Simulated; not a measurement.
# C7H12F4O3S: one molecule under many settings

How do the results and run time of C7H12F4O3S respond when the settings are drawn wide?

The runs use an electronic-structure code, Gaussian basis; the settings change from run to run.

4 further runs of the same task are left out: 4 that didn't finish. Runs told in other sessions of the task aren't counted.

### Step 1. The molecule

An earlier r2SCAN-D4/def2-SVP relaxation fixed the geometry.

SMILES `CC(C)(C)OS(=O)(=O)CC(F)(F)C(F)F`, 27 atoms, charge 0, spin multiplicity 1.

Atoms are counted from 1 here; the program's logs count them from 0.

Bond lengths: C1–C2 1.523 Å, C1–H16 1.101 Å, C1–H17 1.101 Å, C1–H18 1.099 Å, C2–C3 1.521 Å, C2–C4 1.524 Å, C2–O5 1.488 Å, C3–H19 1.100 Å, C3–H20 1.100 Å, C3–H21 1.101 Å, C4–H22 1.099 Å, C4–H23 1.101 Å, C4–H24 1.101 Å, O5–S6 1.619 Å, S6–O7 1.458 Å, S6–O8 1.463 Å, S6–C9 1.804 Å, C9–C10 1.519 Å and more. Angles: C2–C1–H16 109.8°, C2–C1–H17 110.3°, C2–C1–H18 110.8°, H16–C1–H17 108.4°, H16–C1–H18 108.8°, H17–C1–H18 108.7°, C1–C2–C3 112.2°, C1–C2–C4 112.3°, C1–C2–O5 107.5°, C3–C2–C4 111.6°, C3–C2–O5 101.9°, C4–C2–O5 110.7°, C2–C3–H19 110.3°, C2–C3–H20 110.2°, C2–C3–H21 110.0°, H19–C3–H20 108.4°, H19–C3–H21 108.8°, H20–C3–H21 109.1° and more.

### Step 2. PBE0/STO-3G

Options: unrestricted orbitals, atoms shaken by 0.15 Å.

Contents of in.yaml:

```yaml
crystal:
  periodic: [false, false, false]
  atoms:
    - {symbol: C, position_ang: [-2.242275, -1.168720, -0.450435]}
    - {symbol: C, position_ang: [-1.453872, -0.120175, -0.196718]}
    - {symbol: C, position_ang: [-2.022028, 0.159963, 1.432125]}
    - {symbol: C, position_ang: [-2.158016, 1.304779, -0.593992]}
    - {symbol: O, position_ang: [-0.331847, -0.457496, 0.081042]}
    - {symbol: S, position_ang: [0.647829, 0.260691, -1.224383]}
    - {symbol: O, position_ang: [0.720686, 1.473204, -1.490342]}
    - {symbol: O, position_ang: [0.085207, -0.624983, -2.495760]}
    - {symbol: C, position_ang: [2.019048, -1.078066, -0.651493]}
    - {symbol: C, position_ang: [2.606795, -0.848306, 0.522701]}
    - {symbol: F, position_ang: [3.626371, -1.232117, 0.844480]}
    - {symbol: F, position_ang: [1.687791, -1.334432, 1.696254]}
    - {symbol: C, position_ang: [3.022598, 0.573426, 0.887536]}
    - {symbol: F, position_ang: [3.538106, 1.505354, 0.319401]}
    - {symbol: F, position_ang: [1.761919, 1.354424, 1.172671]}
    - {symbol: H, position_ang: [-3.514914, -1.138941, -0.421045]}
    - {symbol: H, position_ang: [-2.389988, -1.932651, -0.069912]}
    - {symbol: H, position_ang: [-2.261557, -1.070166, -1.825249]}
    - {symbol: H, position_ang: [-1.676033, -0.601838, 2.279995]}
    - {symbol: H, position_ang: [-1.453568, 0.804669, 1.945747]}
    - {symbol: H, position_ang: [-3.008980, 0.402662, 1.442523]}
    - {symbol: H, position_ang: [-1.456663, 2.270821, -0.252832]}
    - {symbol: H, position_ang: [-2.816917, 1.694010, -0.535172]}
    - {symbol: H, position_ang: [-1.783605, 1.303621, -1.468066]}
    - {symbol: H, position_ang: [1.730166, -1.964524, -1.216819]}
    - {symbol: H, position_ang: [2.968526, -0.598447, -1.706067]}
    - {symbol: H, position_ang: [3.833718, 0.615390, 2.095187]}
basis:
  gaussian: {orbitals: STO-3G}
magnetization: {spin_polarized: true, initial_magnetization: 0}
hamiltonian: {xc: {name: PBE0}}
scf: {omitted_lower_state_checks: [starts]}
```

Started as:

```sh
dft run in.yaml --threads 4 --pin off --events-out ev --progress --plain --max-ram 6963MiB
```

The log of the run:

```text
Functional definition: PBE0
  name "PBE0"
  cite "Adamo & Barone, J. Chem. Phys. 110, 6158 (1999) doi:10.1063/1.478522"
  cite "Perdew, Burke & Ernzerhof, Phys. Rev. Lett. 77, 3865 (1996) doi:10.1103/PhysRevLett.77.3865"
  parent pbe
  parameter a = 0.25
  parameter kappa = 0.804
  parameter beta = 0.06672455060314922
  exchange = (1 - a)*pbe_x(kappa = kappa, mu = beta*pi^2/3) + a*exact_x
  correlation = pbe_c(beta = beta)
these checks for a lower state are left out or cut short: starts
1313 factors; integrals over basis functions are off by at most 5.2e-5 eV
mean field evaluation 1: about -34759.6406 eV, gradient 5.2e1 eV
mean field evaluation 2: about -34601.7059 eV, gradient 1.2e2 eV
mean field evaluation 4: about -34776.0117 eV, gradient 2.0e1 eV
mean field evaluation 8: about -34779.0764 eV, gradient 1.9e0 eV
mean field evaluation 16: about -34779.1777 eV, gradient 4.4e-3 eV
mean field -34779.17773514 eV, -1278.1112075929 hartree, gradient 4.9e-5 eV, S^2 0.000000; 0 other end points of the search recorded, 0 dependent functions left out
reference -34779.17775955 eV, -1278.1112084900 hartree; 65, 65 occupied and 26, 26 virtual orbitals, 1313 factors
Total energy: -34779.17775955 eV, -1278.1112084900 hartree
Checks for a lower state left out: starts
```

Wall time 6 s (4 threads of Intel Xeon at 2.60GHz, shared host).

⟨S²⟩ 0.000.

### Step 3. rPW86-PBE/def2-SVP

This run has atoms shaken by 0.03 Å, D4 dispersion.

Contents of in.yaml:

```yaml
crystal:
  periodic: [false, false, false]
  atoms:
    - {symbol: C, position_ang: [-2.432479, -1.079789, -0.521797]}
    - {symbol: C, position_ang: [-1.757720, 0.050772, 0.013475]}
    - {symbol: C, position_ang: [-1.967423, 0.144947, 1.565732]}
    - {symbol: C, position_ang: [-2.005044, 1.446255, -0.600464]}
    - {symbol: O, position_ang: [-0.317345, -0.244314, 0.015833]}
    - {symbol: S, position_ang: [0.655535, 0.069069, -1.326731]}
    - {symbol: O, position_ang: [0.968471, 1.533953, -1.389577]}
    - {symbol: O, position_ang: [0.011156, -0.557788, -2.560669]}
    - {symbol: C, position_ang: [2.126412, -0.858278, -0.825982]}
    - {symbol: C, position_ang: [2.584099, -0.753728, 0.570764]}
    - {symbol: F, position_ang: [3.816513, -1.460933, 0.539078]}
    - {symbol: F, position_ang: [1.821596, -1.383707, 1.481751]}
    - {symbol: C, position_ang: [2.899228, 0.646160, 1.101888]}
    - {symbol: F, position_ang: [3.644182, 1.285801, 0.106181]}
    - {symbol: F, position_ang: [1.785205, 1.316399, 1.283054]}
    - {symbol: H, position_ang: [-3.536621, -0.898031, -0.484425]}
    - {symbol: H, position_ang: [-2.184175, -2.056895, -0.104611]}
    - {symbol: H, position_ang: [-2.210705, -1.129904, -1.614741]}
    - {symbol: H, position_ang: [-1.662447, -0.817804, 2.047223]}
    - {symbol: H, position_ang: [-1.376608, 0.973348, 2.022223]}
    - {symbol: H, position_ang: [-3.002919, 0.369918, 1.783373]}
    - {symbol: H, position_ang: [-1.381303, 2.200348, -0.119069]}
    - {symbol: H, position_ang: [-3.108395, 1.642864, -0.502232]}
    - {symbol: H, position_ang: [-1.806020, 1.368530, -1.677088]}
    - {symbol: H, position_ang: [1.884197, -1.984807, -0.962941]}
    - {symbol: H, position_ang: [2.860143, -0.565081, -1.521580]}
    - {symbol: H, position_ang: [3.564704, 0.548759, 1.947276]}
basis:
  gaussian: {orbitals: def2-SVP}
hamiltonian: {xc: {name: rPW86-PBE}, dispersion: d4}
output: {forces: true}
```

Launched as before.

The log of the run:

```text
Functional definition: rPW86-PBE
  name "rPW86-PBE"
  cite "Murray, Lee & Langreth, J. Chem. Theory Comput. 5, 2754 (2009) doi:10.1021/ct900365q"
  cite "Perdew, Burke & Ernzerhof, Phys. Rev. Lett. 77, 3865 (1996) doi:10.1103/PhysRevLett.77.3865"
  parent pbe
  exchange = rpw86_x
  correlation = pbe_c
3028 factors; their error is unknown
mean field evaluation 1: about -35297.8962 eV, gradient 1.2e2 eV
mean field evaluation 2: about -35209.3588 eV, gradient 2.4e2 eV
mean field evaluation 4: about -35327.3698 eV, gradient 2.7e1 eV
mean field evaluation 8: about -35328.7592 eV, gradient 6.7e-1 eV
mean field evaluation 16: about -35328.6006 eV, gradient 3.9e-3 eV
mean field -35328.60057821 eV, -1298.3021246638 hartree, gradient 1.8e-5 eV, S^2 0.000000; 0 other end points of the search recorded, 0 dependent functions left out
the calculation of the forces begins
reference -35328.60071082 eV, -1298.3021295370 hartree; 65, 65 occupied and 209, 209 virtual orbitals, 3028 factors
Total energy: -35329.56307671 eV, -1298.3374958310 hartree
Atom 0 at    -2.432479    -1.079789    -0.521797 Å, force    -2.563145    -1.455801    -3.069212 eV/Å
Atom 1 at    -1.757720     0.050772     0.013475 Å, force     1.848008     2.799498     3.277455 eV/Å
Atom 2 at    -1.967423     0.144947     1.565732 Å, force     0.759309    -0.071524    -0.098280 eV/Å
Atom 3 at    -2.005044     1.446255    -0.600464 Å, force    -1.351809    -1.312563    -0.408541 eV/Å
Atom 4 at    -0.317345    -0.244314     0.015833 Å, force     1.822534    -0.303491    -0.404695 eV/Å
Atom 5 at     0.655535     0.069069    -1.326731 Å, force    -2.365222     0.975347    -1.776277 eV/Å
Atom 6 at     0.968471     1.533953    -1.389577 Å, force     0.174076    -1.093284     0.104297 eV/Å
Atom 7 at     0.011156    -0.557788    -2.560669 Å, force     1.220684     0.471524     1.584929 eV/Å
Atom 8 at     2.126412    -0.858278    -0.825982 Å, force    -2.563918    -2.765914     0.012863 eV/Å
Atom 9 at     2.584099    -0.753728     0.570764 Å, force     1.946763    -0.124551     0.717432 eV/Å
Atom 10 at     3.816513    -1.460933     0.539078 Å, force    -0.256311     0.346687     0.277679 eV/Å
Atom 11 at     1.821596    -1.383707     1.481751 Å, force    -0.686739    -0.339469     0.219264 eV/Å
Atom 12 at     2.899228     0.646160     1.101888 Å, force     1.363473    -0.493401    -2.107513 eV/Å
Atom 13 at     3.644182     1.285801     0.106181 Å, force    -0.096185    -0.050105     0.251083 eV/Å
Atom 14 at     1.785205     1.316399     1.283054 Å, force    -1.199073     0.959718     0.917220 eV/Å
Atom 15 at    -3.536621    -0.898031    -0.484425 Å, force     0.248575    -0.323939     0.195213 eV/Å
Atom 16 at    -2.184175    -2.056895    -0.104611 Å, force     0.138529    -0.185463     0.490095 eV/Å
Atom 17 at    -2.210705    -1.129904    -1.614741 Å, force    -0.032932    -0.223446     0.184859 eV/Å
Atom 18 at    -1.662447    -0.817804     2.047223 Å, force    -0.192894     0.383481    -0.138727 eV/Å
Atom 19 at    -1.376608     0.973348     2.022223 Å, force     0.049680    -0.289013    -0.286314 eV/Å
Atom 20 at    -3.002919     0.369918     1.783373 Å, force    -0.906433    -0.060411     0.169918 eV/Å
Atom 21 at    -1.381303     2.200348    -0.119069 Å, force     0.089226     0.294069     0.071822 eV/Å
Atom 22 at    -3.108395     1.642864    -0.502232 Å, force     0.600071     0.252597     0.081186 eV/Å
Atom 23 at    -1.806020     1.368530    -1.677088 Å, force     0.174146     0.346161    -0.278035 eV/Å
Atom 24 at     1.884197    -1.984807    -0.962941 Å, force     0.192991     1.488577    -0.118612 eV/Å
Atom 25 at     2.860143    -0.565081    -1.521580 Å, force     1.387429     0.595652    -1.081037 eV/Å
Atom 26 at     3.564704     0.548759     1.947276 Å, force     0.199168     0.179063     1.211926 eV/Å
Dipole moment:    -0.107237    -0.291013     0.488786 e Å
```

Run time: 14 s. Hardware: 4 threads of Intel Xeon at 2.60GHz, shared host.

Largest force 4.690 eV/Å, dipole 2.78 D.

### Step 4. B2PLYP/STO-3G

Set apart from the defaults: finite nuclei.

Contents of in.yaml:

```yaml
crystal:
  periodic: [false, false, false]
  atoms:
    - {symbol: C, position_ang: [-2.462597, -1.080824, -0.593057]}
    - {symbol: C, position_ang: [-1.711203, 0.074477, 0.055880]}
    - {symbol: C, position_ang: [-1.948143, 0.142820, 1.556819]}
    - {symbol: C, position_ang: [-2.005970, 1.408636, -0.619177]}
    - {symbol: O, position_ang: [-0.258443, -0.240697, -0.012695]}
    - {symbol: S, position_ang: [0.625904, 0.099900, -1.325364]}
    - {symbol: O, position_ang: [0.989942, 1.511195, -1.366462]}
    - {symbol: O, position_ang: [0.051227, -0.527095, -2.515279]}
    - {symbol: C, position_ang: [2.069805, -0.874360, -0.855816]}
    - {symbol: C, position_ang: [2.630070, -0.743176, 0.550432]}
    - {symbol: F, position_ang: [3.819769, -1.421025, 0.552091]}
    - {symbol: F, position_ang: [1.828538, -1.344436, 1.458142]}
    - {symbol: C, position_ang: [2.951311, 0.663084, 1.071104]}
    - {symbol: F, position_ang: [3.639814, 1.330154, 0.119581]}
    - {symbol: F, position_ang: [1.820034, 1.331087, 1.360561]}
    - {symbol: H, position_ang: [-3.547695, -0.926911, -0.485068]}
    - {symbol: H, position_ang: [-2.195678, -2.031016, -0.105501]}
    - {symbol: H, position_ang: [-2.218941, -1.152436, -1.662392]}
    - {symbol: H, position_ang: [-1.658349, -0.806148, 2.032695]}
    - {symbol: H, position_ang: [-1.347977, 0.951293, 2.000202]}
    - {symbol: H, position_ang: [-3.013190, 0.331432, 1.760933]}
    - {symbol: H, position_ang: [-1.385542, 2.210828, -0.194484]}
    - {symbol: H, position_ang: [-3.067010, 1.658374, -0.464806]}
    - {symbol: H, position_ang: [-1.821233, 1.360480, -1.702994]}
    - {symbol: H, position_ang: [1.803526, -1.928912, -1.018447]}
    - {symbol: H, position_ang: [2.840501, -0.572457, -1.579760]}
    - {symbol: H, position_ang: [3.571520, 0.575733, 1.982843]}
basis:
  gaussian: {orbitals: STO-3G, nuclear_model: gaussian}
hamiltonian: {xc: {name: B2PLYP}}
output: {forces: true}
```

The command is unchanged.

The log of the run:

```text
Functional definition: B2PLYP
  name "B2PLYP"
  cite "Grimme, J. Chem. Phys. 124, 034108 (2006) doi:10.1063/1.2148954"
  cite "Becke, Phys. Rev. A 38, 3098 (1988) doi:10.1103/PhysRevA.38.3098"
  cite "Lee, Yang & Parr, Phys. Rev. B 37, 785 (1988) doi:10.1103/PhysRevB.37.785"
  parameter a = 0.53
  parameter c = 0.27
  exchange = (1 - a)*b88_x + a*exact_x
  correlation = (1 - c)*lyp_c + c*(mp2_os + mp2_ss)
1313 factors; integrals over basis functions are off by at most 3.8e-5 eV
mean field evaluation 1: about -34776.4310 eV, gradient 6.9e1 eV
mean field evaluation 2: about -34776.7646 eV, gradient 6.9e1 eV
mean field evaluation 4: about -34791.6529 eV, gradient 1.7e1 eV
mean field evaluation 8: about -34792.5249 eV, gradient 1.9e-1 eV
mean field evaluation 16: about -34792.5251 eV, gradient 2.5e-5 eV
mean field -34792.52512638 eV, -1278.6017151739 hartree, gradient 8.5e-6 eV, S^2 0.000000; 0 other end points of the search recorded, 0 dependent functions left out
19 core orbitals not correlated: weight in the atoms' cores, before any rotation towards them, 1.000 or more for the frozen orbitals, at most 0.000 for the correlated occupied ones
reference -34792.52530572 eV, -1278.6017217646 hartree; 46, 46 occupied and 26, 26 virtual orbitals, 1313 factors
second order -21.66170330 eV of doubles, -0.00000000 eV of singles
the calculation of the forces begins
Total energy: -34798.37396561 eV, -1278.8166560512 hartree
Atom 0 at    -2.462597    -1.080824    -0.593057 Å, force    -1.110521    -1.009987    -0.480818 eV/Å
Atom 1 at    -1.711203     0.074477     0.055880 Å, force     2.206723    -0.191343    -0.757642 eV/Å
Atom 2 at    -1.948143     0.142820     1.556819 Å, force    -0.468227     0.076941     1.409312 eV/Å
Atom 3 at    -2.005970     1.408636    -0.619177 Å, force    -0.728953     1.232492    -0.594627 eV/Å
Atom 4 at    -0.258443    -0.240697    -0.012695 Å, force    -2.658366    -1.951360     6.317558 eV/Å
Atom 5 at     0.625904     0.099900    -1.325364 Å, force     0.979927    -0.740107    -0.251074 eV/Å
Atom 6 at     0.989942     1.511195    -1.366462 Å, force     2.254354     8.658797     0.031828 eV/Å
Atom 7 at     0.051227    -0.527095    -2.515279 Å, force    -3.560628    -3.857322    -7.002094 eV/Å
Atom 8 at     2.069805    -0.874360    -0.855816 Å, force     1.903080    -1.867727    -0.439440 eV/Å
Atom 9 at     2.630070    -0.743176     0.550432 Å, force     0.279228    -1.092840    -0.264610 eV/Å
Atom 10 at     3.819769    -1.421025     0.552091 Å, force     2.338345    -1.363003    -0.012709 eV/Å
Atom 11 at     1.828538    -1.344436     1.458142 Å, force    -2.018059    -1.339876     1.901472 eV/Å
Atom 12 at     2.951311     0.663084     1.071104 Å, force     0.847042     0.663742     0.764970 eV/Å
Atom 13 at     3.639814     1.330154     0.119581 Å, force     1.632653     1.627629    -2.012167 eV/Å
Atom 14 at     1.820034     1.331087     1.360561 Å, force    -2.701861     1.617521     0.751075 eV/Å
Atom 15 at    -3.547695    -0.926911    -0.485068 Å, force     0.016116    -0.090737    -0.069449 eV/Å
Atom 16 at    -2.195678    -2.031016    -0.105501 Å, force    -0.015152     0.054707    -0.038017 eV/Å
Atom 17 at    -2.218941    -1.152436    -1.662392 Å, force     0.039819     0.005000    -0.058970 eV/Å
Atom 18 at    -1.658349    -0.806148     2.032695 Å, force    -0.037981     0.033464    -0.013599 eV/Å
Atom 19 at    -1.347977     0.951293     2.000202 Å, force    -0.063184    -0.005837     0.010002 eV/Å
Atom 20 at    -3.013190     0.331432     1.760933 Å, force     0.029741     0.007522     0.101959 eV/Å
Atom 21 at    -1.385542     2.210828    -0.194484 Å, force    -0.019404     0.006490     0.010569 eV/Å
Atom 22 at    -3.067010     1.658374    -0.464806 Å, force     0.067557     0.116653    -0.055754 eV/Å
Atom 23 at    -1.821233     1.360480    -1.702994 Å, force    -0.038874    -0.003764     0.012226 eV/Å
Atom 24 at     1.803526    -1.928912    -1.018447 Å, force     0.136149    -0.067322    -0.117003 eV/Å
Atom 25 at     2.840501    -0.572457    -1.579760 Å, force     0.104053    -0.148967    -0.011745 eV/Å
Atom 26 at     3.571520     0.575733     1.982843 Å, force     0.586421    -0.370766     0.868749 eV/Å
Dipole moment:    -0.119819    -0.202943     0.307500 e Å
```

Run time: 8.5 s. Hardware: 4 threads of Intel Xeon at 2.60GHz, shared host.

Largest force 8.948 eV/Å, dipole 1.86 D.

### Step 5. The runs in one table

```csv
level,charge,multiplicity,geometry,functions,energy (eV),time
PBE0/STO-3G,0,1,shaken,91,-34779.178,6 s
rPW86-PBE/def2-SVP,0,1,shaken,274,-35329.563,14 s
B2PLYP/STO-3G,0,1,relaxed,91,-34798.374,8.5 s
```

### Step 6. What came out

```
quantity                     value
    runs                         3
quickest          PBE0/STO-3G, 6 s
 slowest  rPW86-PBE/def2-SVP, 14 s
```

In words: The runs differ in state or geometry as well as level, so their energies can't be set against each other. rPW86-PBE/def2-SVP took 2 times as long as PBE0/STO-3G. The jobs differ in tasks and options as well as level. At the r2SCAN-D4/def2-SVP geometry and in the same state, the sound runs without point charges leave forces up to 8.95 eV/Å (B2PLYP/STO-3G).
